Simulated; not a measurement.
# Al3CrB: one candidate of a structure search

Aim: relax a trial structure of Al3CrB and see where it ends.

Program: an electronic-structure code. Level of theory: DFT PBE, scalar-relativistic, plane waves, PAW. These are calculated values, not measurements.

### 1 The structure to begin with

The structure is cubic, space group Pm-3m (No. 221). The conventional cell has a = 3.999 Å, b = 3.999 Å, c = 3.999 Å, α = 90.00°, β = 90.00°, γ = 90.00°. Al (site symmetry 4/mmm) has 2 Cr at 2.00 Å and 8 Al at 2.83 Å and 4 B at 2.83 Å as nearest neighbours. Around Cr (site symmetry m-3m) lie 6 Al at 2.00 Å. B (site symmetry m-3m) is surrounded by 12 Al at 2.83 Å.

Structure file:

```
CELL_PARAMETERS angstrom
3.99919 0.00000 0.00000
0.00000 3.99919 0.00000
0.00000 0.00000 3.99919
ATOMIC_POSITIONS crystal
Al 0.50000 0.00000 0.50000
Al 0.00000 0.50000 0.50000
Al 0.50000 0.50000 0.00000
Cr 0.50000 0.50000 0.50000
B 0.00000 0.00000 0.00000
```

A structure generator made this guess: species swapped into a database cell of Fe3PdN (Pm-3m, No. 221), with Al on the Fe sites, B on the Pd sites and Cr on the N sites. Its size is a rough estimate.

### 2 The guess as it stands, on a coarse mesh

Input file input.yaml:

```yaml
crystal:
  lattice:
    - [3.99918934, 0.0, 0.0]
    - [0.0, 3.99918934, 0.0]
    - [0.0, 0.0, 3.99918934]
  atoms:
    - { symbol: Al, position: [0.5, 0.0, 0.5] }
    - { symbol: Al, position: [0.0, 0.5, 0.5] }
    - { symbol: Al, position: [0.5, 0.5, 0.0] }
    - { symbol: Cr, position: [0.5, 0.5, 0.5], spin: 3.0 }
    - { symbol: B, position: [0.0, 0.0, 0.0] }
basis:
  ecutwfc: 420
kpoints:
  mp_grid: { grid: [4, 4, 4] }
hamiltonian:
  xc: pbe
scf:
  occupations: { method: gaussian, width: 0.1 }
  lower_state_search: "off"
output:
  forces: true
  stress: true
  eigenvalues: true
  populations: true
magnetization:
  spin_polarized: true
```

The run is started by

```
$ dft run input.yaml --threads 1 --pin off --max-ram 2560MiB --backend cpu --events-out ev --progress --plain --runs-dir out
```

Standard output:

```text
[... 49 lines left out ...]
SCF 1 converged in 14 iterations: F = -5134.903938 eV  dr2 = 5.92e-10
SCF converged after 14 iterations
Magnetization: 0.1455 μB (13.0727 up, 12.9273 down)
Absolute magnetization: 0.1596 μB (∫|ρ↑−ρ↓|, with the PAW one-centre terms)
Spin contamination: 0.0003 ħ² per cell (⟨S²⟩ above its minimum at these occupations)
Per-site moments (μB) at R_I (Å): [(0.003749339860533154, 0.824832801375), (0.0037493398605330706, 0.824832801375), (0.003749339860533175, 0.824832801375), (0.08017612804108461, 0.824832801375), (-0.004619446260155452, 1.1664897343947183)]
Free energy (F): -5134.903938 eV
Harris-Foulkes:  -5134.903938 eV  (|F-HF|=5.81e-10)
Internal energy: -5134.883848 eV  (E = F + TS)
E sigma→0 (E₀):  -5134.893893 eV
Entropy (-TS):   -0.020090 eV (-4.018 meV/atom)
Fermi energy:    9.786725 eV
--- Per-component energies (eV) ---
  E_band       = -184.485193
  E_kinetic    = 480.604209
  E_local      = -2400.726733  (includes V_loc(G=0)·N_el)
  E_nonlocal   = 147.394085
  E_hartree    = 1088.227237
  E_xc         = -295.159852
  E_vxc        = -308.461304  (∫ρ·V_xc dr)
  E_paw        = -2692.097469  (= ΣΔE_a)
  E_vpaw       = -279.751843  (= ΣTr[D̂ρ^β])
  E_aug_tail   = 0.000408  (compensation charges beyond the density's cutoff)
  E_ewald      = -1463.125735
  E_smearing   = -0.020090  (= −TS)
  E_closure    = -0.000000  (closes the sum)
  Σ components = -5134.903938   (vs F -5134.903938, Δ=0.00e0)
--- Forces (eV/Å), atoms counted from 1 ---
  atom   1  Al     0.00000000    -0.00000000     0.00000000
  atom   2  Al     0.00000000     0.00000000     0.00000000
  atom   3  Al     0.00000000    -0.00000000     0.00000000
  atom   4  Cr     0.00000000     0.00000000    -0.00000000
  atom   5  B     -0.00000000    -0.00000000    -0.00000000
  max |Σ_I F_I| component: 3.81e-29 eV/Å
--- Stress (GPa, compression-positive) ---
       53.922569       0.000000       0.000000
        0.000000      53.922569       0.000000
        0.000000       0.000000      53.922569
  P = ⅓ Tr σ = 53.9226 GPa (539.226 kbar)
--- Band table (eV; the first three rows and the last of 20) ---
  k-point 0 ↑: bands = ["-59.4655", "-31.1353", "-31.1353", "-31.1353", "-0.6045", "6.8754", "6.8754", "7.5143", "7.5143", "7.5143", "7.6980", "9.2607", "9.2607", "9.2607", "13.1347", "13.1347", "14.0907", "14.0907", "14.0907", "16.5494"]
  k-point 1 ↑: bands = ["-59.4636", "-31.1506", "-31.1355", "-31.1355", "-0.0352", "4.2562", "7.1343", "7.5028", "7.5028", "7.7991", "9.3230", "9.5870", "9.5870", "9.6205", "12.4241", "12.6396", "12.9392", "12.9392", "14.9453", "16.2435"]
  k-point 2 ↑: bands = ["-59.4617", "-31.1660", "-31.1358", "-31.1358", "1.4299", "1.8547", "7.4528", "7.4787", "7.4787", "8.9918", "9.3873", "9.5109", "10.2981", "10.2981", "11.4455", "11.5476", "11.5476", "11.6880", "16.0900", "18.4768"]
  k-point 9 ↓: bands = ["-59.3634", "-31.0773", "-31.0773", "-31.0773", "4.2442", "5.1414", "5.1414", "5.1414", "6.7269", "6.7269", "6.7269", "7.0214", "9.4494", "9.4494", "11.6029", "11.6029", "11.6029", "18.1772", "18.1772", "18.1772"]
--- Löwdin populations: 5 sites ---
  site symbol       q [e]    m [muB]
     0     Al      2.5127     0.0139
     1     Al      2.5127     0.0139
     2     Al      2.5127     0.0139
     3     Cr     14.9313     0.1070
     4      B      3.2776    -0.0059
  spilling = 0.009727 (of n_electrons = 26.000000)
```

Run time: 1.9 s. Hardware: 1 thread of Intel Xeon 6975P-C (Granite Rapids), shared host; peak memory 0.36 GiB.

By site:

```tsv
atom	moment in the atom's sphere (μB)	Löwdin electrons
Al1	0.00	2.51
Al2	0.00	2.51
Al3	0.00	2.51
Cr4	0.08	14.93
B5	0.00	3.28
```

The Löwdin counts miss 0.25 of the 26 electrons, which the atomic orbitals do not span, so they are no charges.

The probe gives pressure 53.9 GPa, largest force 0.00 eV/Å, gap on this mesh none (metal). A cheap, loose relaxation comes first.

### 3 Rough relaxation on the coarse mesh

Changes to input.yaml since step 2:

```diff
@@ -27 +27,6 @@
   spin_polarized: true
+relax:
+  adjacent_minimum: "off"
+  f_tol: 0.04
+  max_steps: 70
+  cell: { stress_tol: 0.4 }
```

The run is started by

```
$ dft run input.yaml --threads 1 --pin off --max-ram 2560MiB --backend cpu --events-out ev --progress --plain --runs-dir out
```

Standard output:

```text
Warning: RAYON_NUM_THREADS=1 ignored (pool sized by the plan → 1); use --threads N
Engine: dft, x86_64-unknown-linux-gnu
Pseudopotentials: kind: paw
Pseudopotential: Al, paw, valence charge 3, recommended cutoff 420 eV (normal), Al.paw
Pseudopotential: Cr, paw, valence charge 14, recommended cutoff 420 eV (normal), Cr.paw
Pseudopotential: B, paw, valence charge 3, recommended cutoff 420 eV (normal), B.paw
Functional definition: PBE
  parameter kappa = 0.804
  parameter beta = 0.06672455060314922
  exchange = pbe_x(kappa = kappa, mu = beta*pi^2/3)
  correlation = pbe_c(beta = beta)
Crystal: 5 atoms, lattice volume = 63.961 Å³
Basis set: ecut = 420 eV, 1237 PW (Γ), exchange–correlation on 54×54×54 points (8 copies of the dense FFT grid, shifted against one another)
Bands: 20, of which v1, the nominal top of the filled ones, is band 13 counted from 1 (12 counted from 0)
Symmetry: 48 space group operations
Space group: Pm-3m (ITA 221), of the structure as read, at distance tolerance 4.0e-5 Å
Magnetic group: BNS 221.92 (UNI 1594), of the structure as read, at distance tolerance 4.0e-5 Å
k-points: 10 of 64
Non-local potential: Al, projectors of the file, l = 0: 2, l = 1: 2, l = 2: 1
Non-local potential: Cr, projectors of the file, l = 0: 3, l = 1: 2, l = 2: 3, l = 3: 1
Non-local potential: B, projectors of the file, l = 0: 2, l = 1: 2, l = 2: 1
PAW form: soft (Blöchl's): semilocal exchange-correlation on the pseudo side does not see the compensation charge
PAW one-centre angular grid: Al, 110 points (default); XC on 64 Gauss nodes
PAW one-centre angular grid: Cr, 590 points (default); XC on 64 Gauss nodes
PAW one-centre angular grid: B, 110 points (default); XC on 64 Gauss nodes
Initial density: superposition of atomic densities (chi_scale 0.1, normalization cell)
Starting moments: Σ|m| = 3 μB on 1 of 5 sites
Initial wavefunctions: pseudopotential atomic-orbital guess
Functional: x = pbe(κ = 0.804, μ = 0.2195149727645171), c = pbe(β = 0.06672455060314922)
SCF iter   1: F=—  HF=-5136.844056 eV  |F-HF|=—  |Δ(HF+E_count)|=         —  Δρ=1.20e-1 (↑4.29e-2 ↓1.20e-1)  dr2=2.01e1  dr2_m=2.83e0  M=0.714 μB ∫|m|=1.061 μB  β_m=0.30  ethr=3.10e-3  ⟨swp⟩=6.8  Hψ=2085  notcnv=0
preconditioner: auto → Kerker (q_TF=auto, 2.348 Å⁻¹)  [metal: Δε(μ)=0.050 eV  Ē_g=7.394 eV  σ=0.100 eV  W_gap=0.27  n_scr=18 (ndim 8)  ℏωp=19.7 eV  f_vac=0.000  D(μ)=3.37/eV (n_scr^D=26)]
spin=Collinear: Kerker preconditioning applied to the charge; magnetization (m = ρ↑ − ρ↓) channel mixes plain (no charge-response kernel on spin).
SCF iter   2: F=—  HF=-5135.114881 eV  |F-HF|=—  |Δ(HF+E_count)|=    1.73e0  Δρ=8.14e-2 (↑8.14e-2 ↓4.09e-2)  dr2=2.40e0  dr2_m=1.80e0  M=1.321 μB ∫|m|=1.635 μB  β_m=0.30  ethr=3.10e-3  ⟨swp⟩=2.9  Hψ=946  notcnv=0  defer=37
Mixer restart at iter 2: flushing history
spin-set hold released at iteration 2 (the charge has settled, or the pull on large starting moments outlasts its swing): the magnetisation degrees of freedom join the quasi-Newton model from the next iteration; the mixer history was flushed
SCF iter   3: F=—  HF=-5134.888114 eV  |F-HF|=—  |Δ(HF+E_count)|=   2.27e-1  Δρ=5.76e-2 (↑4.51e-2 ↓5.76e-2)  dr2=2.32e0  dr2_m=1.35e0  M=0.937 μB ∫|m|=1.266 μB  β_m=0.58  ethr=3.10e-3  ⟨swp⟩=2.4  Hψ=843  notcnv=0  defer=36
SCF iter   4: F=—  HF=-5134.838712 eV  |F-HF|=—  |Δ(HF+E_count)|=   4.94e-2  Δρ=4.46e-2 (↑4.46e-2 ↓1.94e-2)  dr2=5.43e-1  dr2_m=5.15e-1  M=0.658 μB ∫|m|=1.043 μB  β_m=0.79  ethr=3.10e-3  ⟨swp⟩=2.1  Hψ=567  notcnv=0  defer=36
SCF iter   5: F=—  HF=-5134.925889 eV  |F-HF|=—  |Δ(HF+E_count)|=   8.72e-2  Δρ=1.28e-2 (↑1.28e-2 ↓6.95e-3)  dr2=3.41e-1  dr2_m=6.16e-3  M=0.291 μB ∫|m|=0.445 μB  β_m=0.82  ethr=2.09e-3  ⟨swp⟩=2.6  Hψ=831  notcnv=0  defer=36
SCF iter   6: F=—  HF=-5134.902848 eV  |F-HF|=—  |Δ(HF+E_count)|=   2.30e-2  Δρ=2.87e-3 (↑2.87e-3 ↓8.50e-4)  dr2=8.92e-3  dr2_m=1.14e-3  M=0.251 μB ∫|m|=0.311 μB  β_m=0.91  ethr=1.31e-3  ⟨swp⟩=2.0  Hψ=476  notcnv=0  defer=36
SCF iter   7: F=—  HF=-5134.903400 eV  |F-HF|=—  |Δ(HF+E_count)|=   5.52e-4  Δρ=8.78e-4 (↑2.28e-4 ↓8.78e-4)  dr2=6.20e-4  dr2_m=8.75e-5  M=0.223 μB ∫|m|=0.250 μB  β_m=0.96  ethr=3.43e-5  ⟨swp⟩=1.7  Hψ=459  notcnv=0  defer=36
SCF iter   8: F=—  HF=-5134.903400 eV  |F-HF|=—  |Δ(HF+E_count)|=   1.11e-7  Δρ=2.59e-4 (↑1.21e-4 ↓2.59e-4)  dr2=4.28e-5  dr2_m=1.70e-5  M=0.212 μB ∫|m|=0.234 μB  β_m=0.98  ethr=2.38e-6  ⟨swp⟩=1.5  Hψ=450  notcnv=0  defer=36
SCF iter   9: F=—  HF=-5134.903886 eV  |F-HF|=—  |Δ(HF+E_count)|=   4.86e-4  Δρ=1.67e-4 (↑1.67e-4 ↓1.30e-4)  dr2=2.82e-6  dr2_m=1.26e-5  M=0.203 μB ∫|m|=0.224 μB  β_m=0.99  ethr=1.65e-7  ⟨swp⟩=2.3  Hψ=521  notcnv=0  defer=36
SCF iter  10: F=—  HF=-5134.903924 eV  |F-HF|=—  |Δ(HF+E_count)|=   3.80e-5  Δρ=1.41e-4 (↑4.88e-5 ↓1.41e-4)  dr2=1.08e-5  dr2_m=3.96e-6  M=0.179 μB ∫|m|=0.197 μB  β_m=0.99  ethr=1.08e-8  ⟨swp⟩=2.9  Hψ=687  notcnv=0  defer=36
SCF iter  11: F=—  HF=-5134.903935 eV  |F-HF|=—  |Δ(HF+E_count)|=   1.08e-5  Δρ=3.56e-5 (↑3.56e-5 ↓2.81e-5)  dr2=1.34e-7  dr2_m=5.78e-7  M=0.162 μB ∫|m|=0.178 μB  β_m=1.00  ethr=1.08e-8  ⟨swp⟩=2.2  Hψ=629  notcnv=0  defer=36
iter 12 did not close the SCF: its close was put off for a magnetic moment that had not settled (scf_convergence_deferred on its scf_iter line)
SCF iter  12: F=-5134.903937 eV  HF=-5134.903937 eV  |F-HF|=3.02e-9  |Δ(HF+E_count)|=   2.89e-6  Δρ=1.23e-5 (↑1.23e-5 ↓7.99e-6)  dr2=2.24e-8  dr2_m=5.89e-8  M=0.151 μB ∫|m|=0.166 μB  β_m=1.00  ethr=3.85e-10  ⟨swp⟩=10.2  Hψ=2213  notcnv=0
iter 13 did not close the SCF: its close was put off for a magnetic moment that had not settled (scf_convergence_deferred on its scf_iter line)
SCF iter  13: F=-5134.903938 eV  HF=-5134.903938 eV  |F-HF|=9.68e-10  |Δ(HF+E_count)|=   3.02e-7  Δρ=2.51e-6 (↑1.26e-6 ↓2.51e-6)  dr2=2.23e-9  dr2_m=1.87e-9  M=0.146 μB ∫|m|=0.161 μB  β_m=1.00  ethr=8.62e-11  ⟨swp⟩=2.5  Hψ=1528  notcnv=0
SCF iter  14: F=-5134.903938 eV  HF=-5134.903938 eV  |F-HF|=5.81e-10  |Δ(HF+E_count)|=   1.11e-8  Δρ=5.32e-7 (↑5.32e-7 ↓3.89e-7)  dr2=5.92e-10  dr2_m=7.60e-12  M=0.145 μB ∫|m|=0.159 μB  ethr=8.58e-12  ⟨swp⟩=1.1  Hψ=1196  notcnv=0
SCF 1 converged in 14 iterations: F = -5134.903938 eV  dr2 = 5.92e-10
relax step   1: F+E_penalty+E_count = -5134.90393777 eV  Δ(F+E_penalty+E_count) = +0.000e0 eV  max|allowed force component| = 2.604e-29 eV/Å  Δτ_max = 0.0000 Å  P = +53.923 GPa  Ω = 63.961 Å³  (14 SCF iters, dr2 threshold 1.00e-7 eV, accepted)
[... from here on, the SCF cycles and remarks between the steps are left out ...]
relax step   2: F+E_penalty+E_count = -5137.33456093 eV  Δ(F+E_penalty+E_count) = -2.431e0 eV  max|allowed force component| = 3.445e-30 eV/Å  Δτ_max = 0.0000 Å  P = +28.887 GPa  Ω = 73.779 Å³  energy of the carried Pulay correction = -4.517e-3 eV  (13 SCF iters, dr2 threshold 5.00e-7 eV, accepted)
relax step   3: F+E_penalty+E_count = -5138.69626556 eV  Δ(F+E_penalty+E_count) = -1.362e0 eV  max|allowed force component| = 1.857e-30 eV/Å  Δτ_max = 0.0000 Å  P = +12.532 GPa  Ω = 84.553 Å³  energy of the carried Pulay correction = -8.792e-3 eV  (10 SCF iters, dr2 threshold 5.00e-7 eV, accepted)
relax step   4: F+E_penalty+E_count = -5139.13250482 eV  Δ(F+E_penalty+E_count) = -4.362e-1 eV  max|allowed force component| = 1.672e-29 eV/Å  Δτ_max = 0.0000 Å  P = +1.590 GPa  Ω = 95.166 Å³  energy of the carried Pulay correction = -1.245e-2 eV  (10 SCF iters, dr2 threshold 5.00e-7 eV, accepted)
relax step   5: F+E_penalty+E_count = -5139.14173763 eV  Δ(F+E_penalty+E_count) = -9.233e-3 eV  max|allowed force component| = 1.083e-28 eV/Å  Δτ_max = 0.0000 Å  P = +0.208 GPa  Ω = 96.933 Å³  energy of the carried Pulay correction = -1.301e-2 eV  (9 SCF iters, dr2 threshold 5.00e-7 eV, accepted)
relax step   6: F+E_penalty+E_count = -5139.31339409 eV  Δ(F+E_penalty+E_count) = -1.717e-1 eV  max|allowed force component| = 5.289e-29 eV/Å  Δτ_max = 0.0000 Å  P = +2.571 GPa  Ω = 96.933 Å³  stress off target by 2.57e0 GPa  SCF on the basis re-selected at this cell (its energy is not comparable with the rows above)  (9 SCF iters)
relax step   7: F+E_penalty+E_count = -5139.34666038 eV  Δ(F+E_penalty+E_count) = -3.327e-2 eV  max|allowed force component| = 5.389e-29 eV/Å  Δτ_max = 0.0000 Å  P = +0.594 GPa  Ω = 100.482 Å³  energy of the carried Pulay correction = -1.274e-3 eV  (12 SCF iters, dr2 threshold 5.00e-7 eV, accepted)
relax step   8: F+E_penalty+E_count = -5139.34825944 eV  Δ(F+E_penalty+E_count) = -1.599e-3 eV  max|allowed force component| = 1.626e-28 eV/Å  Δτ_max = 0.0000 Å  P = +0.004 GPa  Ω = 101.624 Å³  energy of the carried Pulay correction = -1.794e-3 eV  (8 SCF iters, dr2 threshold 5.00e-7 eV, accepted)
relax step   9: F+E_penalty+E_count = -5139.34984773 eV  Δ(F+E_penalty+E_count) = -1.588e-3 eV  max|allowed force component| = 2.021e-29 eV/Å  Δτ_max = 0.0000 Å  P = -0.007 GPa  Ω = 101.624 Å³  stress off target by 7.28e-3 GPa  SCF on the basis re-selected at this cell (its energy is not comparable with the rows above)  (5 SCF iters)
basis re-selected at this cell: Δ(F+E_penalty+E_count) = -1.588e-3 eV, ΔP = -0.012 GPa vs the last step (what re-selecting the basis moved, of the pressure what is left beyond the Pulay correction that the steps carried, after the strain that the cell walked since its last selection, with what the two solves' SCF thresholds leave and, on support functions, any second-order correction that the steps lacked; it is no measure of the basis error at this ecutwfc). This SCF's stress stands 7.28e-3 GPa from its target on what of the cell is left free (relax.cell.stress_tol is 4.00e-1 GPa) and its largest allowed force component is 2.02e-29 eV/Å (relax.f_tol is 4.00e-2 eV/Å): within both
SCF converged after 5 iterations
Magnetization: -1.4557 μB (12.2721 up, 13.7279 down)
Absolute magnetization: 2.2310 μB (∫|ρ↑−ρ↓|, with the PAW one-centre terms)
Spin contamination: 0.1497 ħ² per cell (⟨S²⟩ above its minimum at these occupations)
Per-site moments (μB) at R_I (Å): [(-0.011380892152730795, 0.9624822130530214), (-0.011380892152730908, 0.9624822130530214), (-0.011380892152730875, 0.9624822130530214), (-1.2480919951927159, 0.9624822130530214), (0.21372400646608644, 1.3611553992424539)]
Free energy (F): -5139.349848 eV
Harris-Foulkes:  -5139.349848 eV  (|F-HF|=3.10e-9)
Internal energy: -5139.327044 eV  (E = F + TS)
E sigma→0 (E₀):  -5139.338446 eV
Entropy (-TS):   -0.022803 eV (-4.561 meV/atom)
Fermi energy:    5.062845 eV
--- Per-component energies (eV) ---
  E_band       = -307.099825
  E_kinetic    = 439.263794
  E_local      = -2664.871257  (includes V_loc(G=0)·N_el)
  E_nonlocal   = 133.541093
  E_hartree    = 1167.874836
  E_xc         = -281.667951
  E_vxc        = -290.623377  (∫ρ·V_xc dr)
  E_paw        = -2679.591141  (= ΣΔE_a)
  E_vpaw       = -260.159210  (= ΣTr[D̂ρ^β])
  E_aug_tail   = 0.000362  (compensation charges beyond the density's cutoff)
  E_ewald      = -1253.876780
  E_smearing   = -0.022803  (= −TS)
  E_closure    = -0.000000  (closes the sum)
  Σ components = -5139.349848   (vs F -5139.349848, Δ=0.00e0)
--- Forces (eV/Å), atoms counted from 1 ---
  atom   1  Al     0.00000000    -0.00000000    -0.00000000
  atom   2  Al     0.00000000     0.00000000    -0.00000000
  atom   3  Al     0.00000000     0.00000000     0.00000000
  atom   4  Cr    -0.00000000    -0.00000000     0.00000000
  atom   5  B     -0.00000000     0.00000000    -0.00000000
  max |Σ_I F_I| component: 2.52e-29 eV/Å
--- Stress (GPa, compression-positive) ---
       -0.007277      -0.000000       0.000000
       -0.000000      -0.007277      -0.000000
        0.000000      -0.000000      -0.007277
  P = ⅓ Tr σ = -0.0073 GPa (-0.073 kbar)
--- Band table (eV; the first three rows and the last of 20) ---
  k-point 0 ↑: bands = ["-64.5850", "-36.0363", "-36.0363", "-36.0363", "-3.0740", "1.4492", "2.4381", "2.4381", "3.4974", "3.4974", "3.4974", "5.6791", "5.6791", "5.6791", "7.4598", "7.4598", "7.4598", "7.7854", "7.7854", "9.8296"]
  k-point 1 ↑: bands = ["-64.5849", "-36.0377", "-36.0363", "-36.0363", "-2.6715", "0.2782", "2.2843", "2.5851", "3.7329", "3.7329", "4.5312", "5.5010", "5.5010", "5.7107", "6.4126", "6.9951", "6.9951", "7.4953", "8.8276", "9.0468"]
  k-point 2 ↑: bands = ["-64.5848", "-36.0391", "-36.0363", "-36.0363", "-1.6089", "-1.3807", "2.7277", "2.7539", "4.0876", "4.0876", "4.4888", "5.2088", "5.2088", "5.7429", "5.9529", "6.5318", "6.5318", "7.0720", "8.7190", "10.4328"]
  k-point 9 ↓: bands = ["-65.9211", "-37.3593", "-37.3593", "-37.3593", "0.1110", "1.5640", "1.5640", "1.5640", "1.5828", "2.1656", "2.1656", "2.1656", "4.0842", "4.0842", "5.7712", "5.7712", "5.7712", "10.3158", "10.3158", "10.3158"]
--- Relaxed structure (7 steps of the walk, 7 accepted, 2 SCFs on fresh bases) ---
  F+E_penalty+E_count = -5139.34984773 eV   max|allowed force component| = 2.021e-29 eV/Å   (the final SCF, on the basis selected at the relaxed cell)
  cell:  # Å, volume = 101.6240 Å³
    - [4.666580426923741, -2.1832221478952185e-33, 3.2098832406453932e-34]
    - [-4.109152092282453e-33, 4.666580426923741, 2.5679065925163143e-34]
    - [8.345696425678021e-34, -5.135813185032629e-34, 4.666580426923741]
  atoms:
    - { symbol: Al, position: [0.49999999999999994, 3.386109976347713e-36, 0.49999999999999994] }
    - { symbol: Al, position: [-1.394575664335229e-35, 0.49999999999999994, 0.49999999999999994] }
    - { symbol: Al, position: [0.49999999999999994, 0.49999999999999994, -2.5082296121224047e-38] }
    - { symbol: Cr, position: [0.49999999999999994, 0.49999999999999994, 0.49999999999999994] }
    - { symbol: B, position: [1.7657936469385578e-35, 5.016459224507158e-37, 1.730678432344726e-36] }
--- Löwdin populations: 5 sites ---
  site symbol       q [e]    m [muB]
     0     Al      2.8313    -0.0241
     1     Al      2.8313    -0.0241
     2     Al      2.8313    -0.0241
     3     Cr     14.2271    -1.6301
     4      B      3.1222     0.2776
  spilling = 0.006029 (of n_electrons = 26.000000)
```

Wall time 14 s (1 thread of Intel Xeon 6975P-C (Granite Rapids), shared host); peak memory 0.42 GiB.

The steps of the relaxation:

```csv
step,E - E(step 1) (eV/cell),largest force component (eV/Å),pressure (GPa),volume (Å³)
1,0.0000,0.0000,53.92,63.96
2,-2.4306,0.0000,28.89,73.78
3,-3.7923,0.0000,12.53,84.55
4,-4.2286,0.0000,1.59,95.17
5,-4.2378,0.0000,0.21,96.93
6,-4.4095,0.0000,2.57,96.93
7,-4.4427,0.0000,0.59,100.48
8,-4.4443,0.0000,0.00,101.62
9,-4.4459,0.0000,-0.01,101.62
```

Step 1 is the start. Steps 6, 9 each repeat the geometry before them on a plane-wave basis chosen anew, so the energy can jump there without any move.

|  | before | after | change |
| --- | --- | --- | --- |
| a (Å) | 3.999 | 4.667 | +16.7 % |
| b (Å) | 3.999 | 4.667 | +16.7 % |
| c (Å) | 3.999 | 4.667 | +16.7 % |
| volume (Å³/atom) | 12.79 | 20.32 | +58.9 % |
| shortest distance (Å) | 2.000 | 2.333 | +16.7 % |
| space group (0.01 Å) | Pm-3m | Pm-3m | same |

Forces and stress were held to the start's 48 operations: a distortion of lower symmetry was not tested.

By site:

```tsv
atom	moment in the atom's sphere (μB)	Löwdin electrons
Al1	-0.01	2.83
Al2	-0.01	2.83
Al3	-0.01	2.83
Cr4	-1.25	14.23
B5	0.21	3.12
```

The Löwdin counts miss 0.16 of the 26 electrons, which the atomic orbitals do not span, so they are no charges.

(Continued in part 2 of 2.)
